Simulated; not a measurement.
**Cs2InCuF6: densities and their differences**

For Cs2InCuF6 at its listed geometry, this session asks how the density differs from that of free atoms, which states sit where, where a hole goes, how the density follows a moved atom and how charge passes between sublattices.

Method: DFT PBE+U, scalar-relativistic, plane waves, PAW.

### Step 1. The structure to begin with

It takes space group Fm-3m (No. 225, cubic). Conventional cell: a = 8.943 Å, b = 8.943 Å, c = 8.943 Å, α = 90.00°, β = 90.00°, γ = 90.00°. Cs (site symmetry -43m) is surrounded by 12 F at 3.16 Å. Around In (site symmetry m-3m) lie 6 F at 2.14 Å. Cu (site symmetry m-3m) has 6 F at 2.33 Å as nearest neighbours. Around F (site symmetry 4mm) lie 1 In at 2.14 Å and 1 Cu at 2.33 Å.

Structure file:

```cif
data_structure
_symmetry_space_group_name_H-M 'Fm-3m'
_symmetry_Int_Tables_number 225
_cell_length_a 8.9434
_cell_length_b 8.9434
_cell_length_c 8.9434
_cell_angle_alpha 90.000
_cell_angle_beta 90.000
_cell_angle_gamma 90.000
_cell_volume 715.34
loop_
_atom_site_label
_atom_site_type_symbol
_atom_site_symmetry_multiplicity
_atom_site_Wyckoff_symbol
_atom_site_fract_x
_atom_site_fract_y
_atom_site_fract_z
_atom_site_occupancy
Cs1 Cs 8 c 0.25000 0.25000 0.75000 1
In1 In 4 a 0.00000 0.00000 0.00000 1
Cu1 Cu 4 b 0.50000 0.00000 0.00000 1
F1 F 24 e 0.23965 0.00000 0.00000 1
```

The structure comes from the Materials Project (structure only).

### Step 2. Ground state at the listed geometry

File input.yaml:

```yaml
crystal:
  lattice:
    - [0.0, 4.4717136585, 4.4717136585]
    - [4.4717136585, 0.0, 4.4717136585]
    - [4.4717136585, 4.4717136585, 0.0]
  atoms:
    - { symbol: Cs, position: [0.75, 0.75, 0.75] }
    - { symbol: Cs, position: [0.25, 0.25, 0.25] }
    - { symbol: In, position: [0.0, 0.0, 0.0] }
    - { symbol: Cu, position: [0.5, 0.5, 0.5] }
    - { symbol: F, position: [0.7603542, 0.2396458, 0.2396458] }
    - { symbol: F, position: [0.2396458, 0.2396458, 0.7603542] }
    - { symbol: F, position: [0.2396458, 0.7603542, 0.7603542] }
    - { symbol: F, position: [0.2396458, 0.7603542, 0.2396458] }
    - { symbol: F, position: [0.7603542, 0.2396458, 0.7603542] }
    - { symbol: F, position: [0.7603542, 0.7603542, 0.2396458] }
basis:
  ecutwfc: 420
  fft_grid_basis: typed
kpoints:
  mp_grid: { grid: [6, 6, 6] }
hamiltonian:
  xc: pbe
  hubbard: { sites: [{ species: Cu, l: d, u_eff: 4.0 }] }
  pseudopotentials: { kind: paw }
scf:
  occupations: { method: gaussian, width: 0.05 }
output:
  forces: true
  stress: true
  eigenvalues: true
  bader: true
  write_density: true
  volumetric_format: npy
  elf: true
```

On the command line:

```sh
> dft run input.yaml --threads 2 --pin off --max-ram 4096MiB --backend cpu --events-out ev --progress --plain --runs-dir out
```

Output, cut to the lines that bear on the results:

```text
Warning: RAYON_NUM_THREADS=2 ignored (pool sized by the plan → 2); use --threads N
Cs: projections on atomic orbitals take those of the free atom [Kr 4d10] 5s2 5p6 6s1, of charge +0.00 (hamiltonian.pseudopotentials.projection_atoms); the dataset's partial waves leave at most 8.5e-6 of an orbital's norm unspanned inside its sphere
In: projections on atomic orbitals take those of the free atom [Kr] 4d10 5s2 5p1, of charge +0.00 (hamiltonian.pseudopotentials.projection_atoms); the dataset's partial waves leave at most 3.8e-6 of an orbital's norm unspanned inside its sphere
[...]
  atom   8  F      0.00000000    -0.23261141    -0.00000000
[...]
--- Stress (GPa, compression-positive) ---
        0.010539       0.000000       0.000000
        0.000000       0.010539       0.000000
       -0.000000       0.000000       0.010539
  P = ⅓ Tr σ = 0.0105 GPa (0.105 kbar)
--- Band table (eV; the first three rows and the last of 16) ---
[...]
Occupation matrices written to <dir>
--- Bader charges: 10 sites ---
  site symbol  charge [e]  shift [e]
     0     Cs      0.9035     0.0000
     1     Cs      0.9035     0.0000
     2     In      2.0299     0.0015
     3     Cu      0.8302     0.0015
     4      F     -0.7778     0.0000
     5      F     -0.7778     0.0000
     6      F     -0.7778     0.0000
     7      F     -0.7778     0.0000
     8      F     -0.7778     0.0000
     9      F     -0.7778     0.0000
  estimated error of the sums over rays = 2.7e-4 e
```

Wall time 66 s (2 threads of Arm Neoverse N1, shared host); peak memory 0.66 GiB.

### Step 3. The fields of the base run

The maps below are laid out on this run's own conventional cell (a, b, c = 8.943, 8.943, 8.943 Å).

Density in a lattice plane of the grid's cell (edges 8.94 and 8.94 Å, at 0.000 of the third edge), which holds In and Cu and F.

Ten even steps from '0' (0.01 e/Å³) to '9' (70.00 e/Å³):
```
000000000000200000000000
000000000000000000000000
000000000000000000000000
000000000000000000000000
100000000000100000000000
000000000000000000000000
000000000000000000000000
000000000000000000000000
200000000000000000000000
920000110001110001100002
200000000000000000000000
000000000000000000000000
000000000000000000000000
000000000000000000000000
100000000000100000000000
000000000000000000000000
000000000000000000000000
000000000000000000000000
000000000000200000000000
110001100002920000110001
```
Columns run along the first of these edges and rows up along the second, over one cell in 24 and 20 even steps from the bottom left corner. Atoms in the plane (fractional): In at (0.00, 0.00), In at (0.50, 0.50), Cu at (0.00, 0.50), Cu at (0.50, 0.00), F at (0.24, 0.00), F at (0.74, 0.50), F at (0.00, 0.24), F at (0.50, 0.74), F at (0.26, 0.50), F at (0.76, 0.00), F at (0.00, 0.76), F at (0.50, 0.26).

ELF in the same plane.

Ten even steps from ' ' (0.00) to '@' (0.95):
```
  ..::..**%%%%%%==  ..--==::..  ==%%%%%%##..::..
......  ::****++..    ......    ..++****::  ....
++==::      ..      ..::::::..      ..      ::==
##%%##::          ..**%%%%%%**..          ::##%%
==%%%%--          --%%%%==%%%%--          --%%%%
%%%%**..          ::##%%##%%##::          ..**%%
::::..      ..      ::==++==::      ..      ..::
....    ..++****::  ..........  ::****++..    ..
==--..  ==%%%%%%**..::..  ..::..##%%%%%%==  ..::
@@**..  ++%%==**##..::      ::..##**==%%++  ..**
==::..  ==%%%%%%##..::..  ..::..**%%%%%%==  ..--
....    ..++****::  ..........  ::****++..    ..
::::..      ..      ::==++==::      ..      ..::
%%%%**..          ::##%%##%%##::          ..**%%
==%%%%--          --%%%%==%%%%--          --%%%%
##%%##::          ..**%%%%%%**..          ::##%%
++==::      ..      ..::::::..      ..      ::==
......  ::****++..    ......    ..++****::  ....
  ..::..##%%%%%%==  ..::==--..  ==%%%%%%**..::..
    ::..##**==%%++  ..**@@**..  ++%%==**##..::  
```
Columns run along the first of these edges and rows up along the second, over one cell in 24 and 20 even steps from the bottom left corner. Atoms in the plane (fractional): In at (0.00, 0.00), In at (0.50, 0.50), Cu at (0.00, 0.50), Cu at (0.50, 0.00), F at (0.24, 0.00), F at (0.74, 0.50), F at (0.00, 0.24), F at (0.50, 0.74), F at (0.26, 0.50), F at (0.76, 0.00), F at (0.00, 0.76), F at (0.50, 0.26).

Both are smooth fields of the valence electrons: close to the nuclei they are not physical.

The highest ELF values outside the cores: 0.83 in the shell around F, 0.6 Å from F.

The reference for the deformation density is the superposition of neutral spherical atoms (taken from a run stopped after its first cycle, not shown).

Deformation density: the crystal less neutral atoms. These are valence pseudo-densities (PAW): inside the atomic spheres they are not the true ones.

Deformation density in a lattice plane of the grid's cell (edges 6.32 and 6.32 Å, at 0.240 of the third edge), which holds Cs and F.

Ten even steps from '0' (-80.18 × 10⁻³ e/Å³) to '9' (263.87 × 10⁻³ e/Å³):
```
112222222212222222210000
123444322212223344431000
124556643221223466553200
123511864221122469304321
112443544322112344434531
112347954322111234498532
211234554322111123455432
211222333322111112233332
221122222222111111222222
222222222221111111112222
222222222211122222221112
222222222211222333222211
222222222222223344433222
222211112222223454364322
222221111222222469587432
222222111222222346305532
222222222222222234544542
211222222222221122344432
111122222222221111122221
111222222222222221111011
```
Columns run along the first of these edges and rows up along the second, over one cell in 24 and 20 even steps from the bottom left corner. Atoms in the plane (fractional): Cs at (0.25, 0.25), F at (0.76, 0.24), F at (0.24, 0.76), F at (0.76, 0.76).

Describe the bonding charge.

F–In (2.14 Å): Δρ is −0.01 e/Å³ at the midpoint: little charge gathers at the midpoint.
Cu–F (2.33 Å): Δρ is −0.01 e/Å³ at the midpoint, so little bond charge builds up halfway.
Cs–F (3.16 Å): Δρ is −0.007 e/Å³ at the midpoint, with little build-up between the atoms.
Outside the cores the largest gain is 0.15 e/Å³, at the edge of the F core regions, and the largest loss 0.11 e/Å³, at the edge of the In core regions.
The rearranged charge, half the integral of |Δρ|, is about 0.22 e an atom.
Bader charges: Cs +0.90, In +2.03, Cu +0.83 and F −0.78 e.

Metal or insulator at this level?

It is gapped, with a Kohn–Sham gap of 1.5 eV on the k-point mesh.

### Step 4. Energy-resolved densities and projections

The windows are set from the levels of the base run, in eV from its Fermi level.

Changes to input.yaml since step 2:

```diff
@@ -27,9 +27,26 @@
   occupations: { method: gaussian, width: 0.05 }
+  n_extra_bands: 10
 output:
   forces: true
-  stress: true
+  stress: false
   eigenvalues: true
-  bader: true
-  write_density: true
+  bader: false
+  write_density: false
   volumetric_format: npy
-  elf: true
+  band_densities:
+    - { e_range: [-1.36, -0.75] }
+    - { e_range: [0.74, 1.35] }
+    - { e_range: [0.72, 2.93] }
+    - { e_range: [-4.78, -3.51] }
+    - { e_range: [-6.03, -5.25] }
+  dos:
+    e_range: [-30, 8]
+    de: 0.02
+    method: { smearing: { sigma: 0.03, scheme: gaussian } }
+    projected: { site_lists: { Cs: [Cs], Cu: [Cu], F: [F], In: [In] } }
+checkpoint:
+  read: start.run
+  write: ck
+  compress: false
+  write_wavefunctions: false
+  write_every: 100000
```

On the command line:

```sh
> dft run input.yaml --threads 2 --pin off --max-ram 4096MiB --backend cpu --events-out ev --progress --plain --runs-dir out
```

Output, cut to the lines that bear on the results:

```text
Warning: RAYON_NUM_THREADS=2 ignored (pool sized by the plan → 2); use --threads N
Cs: projections on atomic orbitals take those of the free atom [Kr 4d10] 5s2 5p6 6s1, of charge +0.00 (hamiltonian.pseudopotentials.projection_atoms); the dataset's partial waves leave at most 8.5e-6 of an orbital's norm unspanned inside its sphere
[...]
--- Band densities, each state counted as filled ---
  window                                       electrons  max residual (eV)  cut levels
  e_range: [-1.36, -0.75]                       4.166667             1.1e-6           0
  e_range: [0.74, 1.35]                         0.138889             8.2e-5           0
  e_range: [0.72, 2.93]                         2.000000             1.6e-4           0
  e_range: [-4.78, -3.51]                      28.000000             1.1e-6           0
  e_range: [-6.03, -5.25]                       6.000000             7.8e-7           0
```

Run time: 14 s. Hardware: 2 threads of Arm Neoverse N1, shared host; peak memory 0.62 GiB.

```
window (eV from the valence-band maximum)                      what it holds  electrons a cell                        main Löwdin character
                          −5.3 to −4.5 eV          a separate group of bands              6.00                                  F 2p (85 %)
                          −4.0 to −2.8 eV          a separate group of bands             28.00                                  F 2p (95 %)
                           −0.6 to 0.0 eV        the top of the valence band              4.17                                 Cu 3d (90 %)
                          +1.5 to +3.7 eV          a separate group of bands              2.00   In 5s (45 %), F 2p (20 %) and Cs 6s (10 %)
                          +1.5 to +2.1 eV  the bottom of the conduction band              0.14  In 5s (25 %), Cs 6s (25 %) and Cu 4s (20 %)
```

Density of the top of the valence band, scaled to one electron a cell, in a lattice plane of the grid's cell (edges 6.32 and 6.32 Å, at 0.240 of the third edge), which holds Cs and F.

Ten even steps from ' ' (-0.15 × 10⁻³ per Å³) to '@' (43.40 × 10⁻³ per Å³):
```
                                                
                                                
        ..                          ..          
      ..====--::                ..::====..      
        ..--%%@@::              ..##@@==::      
            ::##--                ::**--        
              ....                    ..        
                                                
                                                
                                                
                                                
                                                
                                ......          
                                ::%%%%::        
                                  --%%==        
                                    --++..      
                                    ..::::      
                                                
                                                
                                                
```
Columns run along the first of these edges and rows up along the second, over one cell in 24 and 20 even steps from the bottom left corner. Atoms in the plane (fractional): Cs at (0.25, 0.25), F at (0.76, 0.24), F at (0.24, 0.76), F at (0.76, 0.76).

Löwdin projections on the PAW files' atomic orbitals give Cu 3d (90 %). In space (atomic cells sized by Bader volumes) the density divides as Cu about 85 %, F about 15 %, In little and Cs little. The states are tightly held on the atoms.

[end of part 1 of 2]
